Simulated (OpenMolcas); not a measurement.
**Ru²⁺ among point charges: CASSCF and CASPT2 levels and susceptibility**

Aim: the splitting of the states of Ru²⁺ in the field of 6 point charges, its lowest levels with spin-orbit coupling and its magnetic susceptibility.

The numbers are computed with OpenMolcas 26.06 (state-averaged CASSCF and CASPT2, spin-orbit coupling by RASSI with atomic mean-field integrals), except any that are marked as measured or tabulated.

## (1) What is computed

```
Species                           : Ru²⁺ (ruthenium, Z = 44, 42 electrons)
Basis                             : ANO-RCC-VDZP [6s5p3d1f], 43 functions
Scalar Hamiltonian                : DKH2, point nucleus
Inactive shells                   : 1s 2s 2p 3s 3p 3d 4s 4p
Active space                      : 6 electrons in 5 orbitals (4d)
Some configurations of this space : 4d6
Orbitals                          : optimised for each spin and parity, averaged over all roots
```

The outer shells:

4d6
```
4d [↑↓][↑ ][↑ ][↑ ][↑ ]
```

The ion sits among 6 point charges of -0.85 e arranged as a tetragonal octahedron (D4h), 1.97 Å from the ion, with the axial distance 2.187 Å.

Each step is its own input file, run in one work folder so that later steps find the files of earlier ones. Labels, J, g values, rates, χT and fits are worked out afterwards by a script from the matrices that RASSI stores. The input lists half of the charges; inversion (Group=XYZ) makes the rest.

## (2) GATEWAY and SEWARD: basis and integrals

Contents of a.inp:

```
&GATEWAY
Coord
1

Ru 0.0 0.0 0.0
Basis=ANO-RCC-VDZP
Group=XYZ
NoMove
AngMom=0.0 0.0 0.0
AMFI
XField
3 Angstrom 0
1.970000 0.000000 0.000000 -0.850000
0.000000 1.970000 0.000000 -0.850000
0.000000 0.000000 2.186700 -0.850000
&SEWARD
```

Launch:

```bash
OMP_NUM_THREADS=1 MOLCAS_MEM=1689 MOLCAS_PROJECT=a pymolcas a.inp > a.log
```

Log:

```text
Basis set label: RU.ANO-RCC...6S5P3D1F.

      Electronic valence basis set:
      ------------------
      Associated Effective Charge  44.000000 au
      Associated Actual Charge     44.000000 au
      Nuclear Model: Point charge

      Shell  nPrim  nBasis  Cartesian Spherical Contaminant
         s      21       6        X
         p      18       5        X
         d      13       3                 X
         f       6       1                 X
                  Relativistic Douglas-Kroll-Hess integrals:
                    - DKH order of Hamiltonian: 2
                    - DKH order of Properties : 0
                  Atomic mean-field integrals
```

## (3) Reference wave functions, quintets of even parity, 5 roots

Contents of a.inp:

```
&RASSCF
FileOrb=start.orb
Symmetry=1
Spin=5
nActEl=6 0 0
Inactive=9 9
Ras2=5 0
CIRoot=5 5 1
SDav=5
CIMx=300
Iter=120 100
PrWF=0.3
OrbListing=Nothing
MaxOrb=0
>>> COPY $Project.JobIph JOB001
```

start.orb holds the contracted functions of the basis, ordered by shell, or the orbitals of the step before.

Log, cut to the lines that bear on the results:

```text
[...]
      Number of active orbitals                  5
[...]
      Spin quantum number                      2.0
[...]
      Active orbitals                            5   0
[...]
      Number of CSFs                             5
      Number of root(s) required                 5
[...]
      Convergence after 11 iterations
[...]
      Natural orbitals and occupation numbers for root  1
      sym 1:   1.000000   1.000000   1.000000   2.000000   1.000000
      Natural orbitals and occupation numbers for root  2
      sym 1:   1.000000   2.000000   1.000000   1.000000   1.000000
      Natural orbitals and occupation numbers for root  3
      sym 1:   2.000000   1.000000   1.000000   1.000000   1.000000
::    RASSCF root number  1 Total energy:  -4529.22520571
::    RASSCF root number  2 Total energy:  -4529.22520571
::    RASSCF root number  3 Total energy:  -4529.21902372
::    RASSCF root number  4 Total energy:  -4529.20417760
::    RASSCF root number  5 Total energy:  -4529.18890538
```

## (4) Reference wave functions, triplets of even parity, 45 roots

Contents of a.inp:

```
&RASSCF
FileOrb=start.orb
Symmetry=1
Spin=3
nActEl=6 0 0
Inactive=9 9
Ras2=5 0
CIRoot=45 45 1
SDav=45
CIMx=300
Iter=120 100
PrWF=0.3
OrbListing=Nothing
MaxOrb=0
>>> COPY $Project.JobIph JOB002
```

Log, cut to the lines that bear on the results:

```text
[...]
      Number of active orbitals                  5
[...]
      Spin quantum number                      1.0
[...]
      Active orbitals                            5   0
[...]
      Number of CSFs                            45
      Number of root(s) required                45
[...]
      Convergence after  7 iterations
[...]
      Natural orbitals and occupation numbers for root  1
      sym 1:   1.916690   1.868971   0.941776   1.101731   0.170832
      Natural orbitals and occupation numbers for root  2
      sym 1:   1.868971   1.916690   0.941776   1.101731   0.170832
      Natural orbitals and occupation numbers for root  3
      sym 1:   1.037999   1.911890   0.110528   1.911890   1.027692
::    RASSCF root number  1 Total energy:  -4529.16466045
::    RASSCF root number  2 Total energy:  -4529.16466045
::    RASSCF root number  3 Total energy:  -4529.15860049
[...]
::    RASSCF root number 27 Total energy:  -4529.10381421
::    RASSCF root number 28 Total energy:  -4529.09658915
::    RASSCF root number 29 Total energy:  -4529.09491153
::    RASSCF root number 30 Total energy:  -4529.09491153
```

## (5) CASSCF: singlets of even parity, 50 roots

Contents of a.inp:

```
&RASSCF
FileOrb=start.orb
Symmetry=1
Spin=1
nActEl=6 0 0
Inactive=9 9
Ras2=5 0
CIRoot=50 50 1
SDav=50
CIMx=300
Iter=120 100
PrWF=0.3
OrbListing=Nothing
MaxOrb=0
>>> COPY $Project.JobIph JOB003
```

Launch:

```bash
OMP_NUM_THREADS=1 MOLCAS_MEM=1689 MOLCAS_PROJECT=a pymolcas a.inp > a.log
```

Log, cut to the lines that bear on the results:

```text
[...]
      Number of active orbitals                  5
[...]
      Spin quantum number                      0.0
[...]
      Active orbitals                            5   0
[...]
      Number of CSFs                            50
      Number of root(s) required                50
[...]
      Convergence after  7 iterations
[...]
      Natural orbitals and occupation numbers for root  1
      sym 1:   1.936550   1.936550   0.113500   1.934192   0.079207
      Natural orbitals and occupation numbers for root  2
      sym 1:   1.148009   1.824643   0.870097   1.947076   0.210175
      Natural orbitals and occupation numbers for root  3
      sym 1:   1.947076   1.148009   0.870097   1.824643   0.210175
::    RASSCF root number  1 Total energy:  -4529.14414593
::    RASSCF root number  2 Total energy:  -4529.12834322
::    RASSCF root number  3 Total energy:  -4529.12834322
[...]
::    RASSCF root number 27 Total energy:  -4529.05413142
::    RASSCF root number 28 Total energy:  -4529.04824667
::    RASSCF root number 29 Total energy:  -4529.04193449
::    RASSCF root number 30 Total energy:  -4529.04193449
```

## (6) State interaction with spin-orbit coupling

Contents of a.inp:

```
&RASSI
NrOfJobIphs=3 5 45 50
1 2 3 4 5
1 2 3 4 5 6 7 8 9 10 11 12 13 14 15 16 17 18 19 20 21 22 23 24 25 26 27
28 29 30 31 32 33 34 35 36 37 38 39 40 41 42 43 44 45
1 2 3 4 5 6 7 8 9 10 11 12 13 14 15 16 17 18 19 20 21 22 23 24 25 26 27
28 29 30 31 32 33 34 35 36 37 38 39 40 41 42 43 44 45 46 47 48 49 50
IphNames
JOB001
JOB002
JOB003
EJob
SpinOrbit
DIPRint=1.0
SOCoupling=1000.0
Subsets=2
Property=9
'ANGMOM' 1 'ANGMOM' 2 'ANGMOM' 3 'MLTPL  1' 1 'MLTPL  1' 2 'MLTPL  1' 3
'AMFI' 1 'AMFI' 2 'AMFI' 3
SOProperty=3
'ANGMOM' 1 'ANGMOM' 2 'ANGMOM' 3
```

Launch:

```bash
OMP_NUM_THREADS=1 MOLCAS_MEM=1689 MOLCAS_PROJECT=a pymolcas a.inp > a.log
```

Log, cut to the lines that bear on the results:

```text
SPIN-FREE ENERGIES:
  (Shifted by EMIN (a.u.) =      -4529.2252057060)
 SF State       Relative EMIN(au)   Rel lowest level(eV)    D:o, cm**(-1)      L_eff
     1             0.0000000000        0.0000000000              0.0000         2.0
     2             0.0000000000        0.0000000000              0.0000         2.0
     3             0.0061819844        0.1682203663           1356.7888         2.0
     4             0.0210281102        0.5722040283           4615.1367         2.0
     5             0.0363003255        0.9877821789           7967.0006         2.0
     6             0.0605452601        1.6475204591          13288.1487         4.1
     7             0.0605452601        1.6475204591          13288.1487         4.1
     8             0.0666052152        1.8124202371          14618.1551         4.1
     9             0.0690038726        1.8776910304          15144.5995         4.3
    10             0.0761076572        2.0709948551          16703.7000         4.6
[...]
Eigenvalues of complex Hamiltonian:
   -----------------------------------
  (Shifted by EMIN (a.u.) =      -4529.2252057060)
 SO State       Relative EMIN(au)   Rel lowest level(eV)    D:o, cm**(-1)     J-value
     1            -0.0036714613        0.0000000000              0.0000         2.5
     2            -0.0036714613        0.0000000000              0.0000         2.5
     3            -0.0034954431        0.0047897004             38.6315         3.2
     4            -0.0028962911        0.0210934557            170.1302         3.0
     5            -0.0022842952        0.0377467126            304.4478         3.3
     6            -0.0022842952        0.0377467126            304.4478         3.3
     7            -0.0016549712        0.0548714921            442.5684         3.4
     8             0.0000781164        0.1020312071            822.9372         2.9
     9             0.0012116630        0.1328765817           1071.7219         2.4
    10             0.0012116630        0.1328765817           1071.7219         2.4
    11             0.0044363001        0.2206234266           1779.4479         1.5
[...]
```

These steps took 28 s in all on 1 thread of AMD EPYC 7R13 (Zen 3), shared host.

States without spin-orbit coupling:

| state | degeneracy | E (cm-1) | free-ion L (%) |
| --- | --- | --- | --- |
| 5E | 2 | 0 | D (100) |
| 5B2 | 1 | 1357 | D (100) |
| 5A1 | 1 | 4615 | D (100) |
| 5B1 | 1 | 7967 | D (100) |
| 3E | 2 | 13288 | H (56) |
| 3A2 | 1 | 14618 | H (58) |
| 3B2 | 1 | 15145 | H (50) |
| 3E | 2 | 16704 | H (79) |
| 3A2 | 1 | 17322 | H (63) |
| 1A1 | 1 | 17791 | G (49) |
| 3E | 2 | 17974 | H (65) |
| 3B1 | 1 | 19500 | H (57) |
| 3E | 2 | 19889 | G (58) |
| 3B2 | 1 | 20282 | G (49) |
| 3A1 | 1 | 20433 | H (84) |
| 3A2 | 1 | 20726 | P (51) |
| 1E | 2 | 21259 | I (63) |
| 3E | 2 | 21472 | G (45) |
| 1A2 | 1 | 22177 | I (67) |
| 3B1 | 1 | 23195 | F (84) |
| 3E | 2 | 23404 | F (38) |
| 3E | 2 | 23694 | F (48) |
| 3B2 | 1 | 23812 | F (79) |
| 3A1 | 1 | 24099 | G (86) |

With spin-orbit coupling:

```tsv
E (cm-1)	Degeneracy	Label	2S+1	g
0.0	2	E	5	0.00 0.00 9.37
38.6	1	B2	5	
170.1	1	B1	5	
304.4	2	E	5	0.00 0.00 1.58
442.6	1	A1	5	
822.9	1	A2	5	
1072	2	E	5	0.00 0.00 5.75
1779	1	A1	5	
1801	1	A2	5	
2110	2	E	5	0.00 0.00 4.58
2198	1	B2	5	
5324	1	B1	5	
5324	1	B2	5	
5408	2	E	5	0.00 0.00 3.98
5431	1	A1	5	
8622	1	B1	5	
8642	2	E	5	0.00 0.00 3.33
8698	1	A1	5	
8701	1	A2	5	
13149	1	B1	3	
13399	1	B2	3	
13527	1	A1	3	
13723	2	E	3	0.00 0.00 2.97
14600	1	A2	3
```

The table of states holds 24 of 76 computed; the rest, higher up, is left out. Principal g values are given for doublets only; a zero marks a field direction without first-order Zeeman splitting.

Powder χT (cm³ K/mol): 2.83 at 2 K, 2.96 at 5 K, 3.16 at 10 K, 3.45 at 20 K, 3.76 at 50 K, 4.02 at 100 K, 4.16 at 150 K, 4.25 at 200 K, 4.30 at 250 K, 4.33 at 300 K.

Orbitals of the lowest block (energies include the constant potential of the surroundings):

```csv
shell,space,energy (hartree),mean occupation,⟨r²⟩ (bohr²)
1s,inactive,-816.2162,2.000,0.00147
2s,inactive,-119.8075,2.000,0.0249
2p,inactive,-107.0601,6.000,0.0197
3s,inactive,-21.8930,2.000,0.183
3p,inactive,-17.5806,6.000,0.187
3d,inactive,-10.6243,10.000,0.175
4s,inactive,-2.8786,2.000,1.19
4p,inactive,-1.5753,6.000,1.45
4d,RAS2,,6.000,2.86
```

(Continued in part 2 of 2.)
